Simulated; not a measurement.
# BaTiO3 (Barioperovskite): band structure with LDA+U

The system is BaTiO3 (Barioperovskite).

```
Ba Ti O
1.0
     3.98550    0.00000    0.00000
     0.00000    2.83690    2.84515
     0.00000   -2.83690    2.84515
Ba Ti O
1 1 3
Direct
  0.00000 0.00000 0.00000
  0.50000 0.51240 0.51240
  0.50000 0.99184 0.50524
  0.50000 0.50524 0.99184
  0.00000 0.48740 0.48740
```

* Program: an electronic-structure code
* Task: band structure
* Functional: LDA
* Potentials or basis: built-in PAW
* Cutoff: 420 eV (not typed: the program's choice for these potentials)
* k mesh: 7 × 7 × 7
* Occupations: fermi-dirac, width 0.05 eV
* Spin: no spin polarisation
* Hubbard terms: Ti d U = 1 eV
* Path: [["G", "X", "S", "R", "A", "Z", "G", "Y", "X1", "A1", "T", "Y"], ["Z", "T"]]
* Points for each segment of the path: 14
* Hubbard projectors: ortho-atomic (the default)
* Double counting: fll (the default)

| Property | Result |
| --- | --- |
| Pressure | -8.4 GPa |
| Largest force | 0.297 eV/Å |
| Band gap on the k mesh | 1.99 eV, indirect (least direct gap 2.09 eV) |
| Band gap along the path | 1.92 eV, indirect (least direct gap 2.09 eV) |

Forces in eV/Å, atoms in the order of the input:
```
Ba   0.000  0.000  0.166
Ti   0.000  0.000  0.195
O    0.000 -0.055 -0.292
O    0.000  0.055 -0.292
O    0.000  0.000  0.222
```

Stress tensor (GPa, compression positive):
```
-8.30  0.00  0.00
 0.00 -8.15  0.00
 0.00  0.00 -8.78
```

Levels at the corners of the path, in eV from the valence-band top:
| point | band 18 | band 19 | band 20 | band 21 | band 22 | band 23 |
| --- | --- | --- | --- | --- | --- | --- |
| Γ | -0.32 | -0.22 | -0.18 | 1.92 | 1.98 | 2.13 |
| X | -0.88 | -0.84 | -0.10 | 3.60 | 3.66 | 3.99 |
| S | -1.67 | -0.80 | -0.73 | 2.14 | 3.59 | 3.62 |
| R | -0.86 | -0.85 | -0.05 | 3.62 | 3.63 | 3.99 |
| A | -0.05 | -0.01 | 0.00 | 4.20 | 4.24 | 4.26 |
| Z | -1.72 | -0.81 | -0.76 | 2.09 | 3.56 | 3.64 |
| Γ | -0.32 | -0.22 | -0.18 | 1.92 | 1.98 | 2.13 |
| Y | -0.88 | -0.84 | -0.10 | 3.60 | 3.66 | 3.99 |
| X1 | -0.88 | -0.84 | -0.10 | 3.60 | 3.66 | 3.99 |
| A1 | -0.05 | -0.01 | 0.00 | 4.20 | 4.24 | 4.26 |
| T | -0.05 | -0.01 | 0.00 | 4.20 | 4.24 | 4.26 |
| Y | -0.88 | -0.84 | -0.10 | 3.60 | 3.66 | 3.99 |
| Z | -1.72 | -0.81 | -0.76 | 2.09 | 3.56 | 3.64 |
| T | -0.05 | -0.01 | 0.00 | 4.20 | 4.24 | 4.26 |

Eigenvalues of the final occupation matrices:
```csv
site,spin,trace,eigenvalues
site 1,1,1.18,0.20 0.20 0.20 0.29 0.29
```

It took 31 s on 2 threads of Arm Neoverse V1 (shared host), peak memory 0.56 GiB.

Caveat: the k mesh misses the band edges, so the gap on the mesh is wider than the one along the path; the pressure holds a Pulay correction of +0.7 GPa for the finite cutoff; spin-orbit coupling is left out, which moves the levels of the heavy elements; the PAW data sets come from PBE, with cores solved anew for the run's functional, which leaves a small shift of forces and pressure.
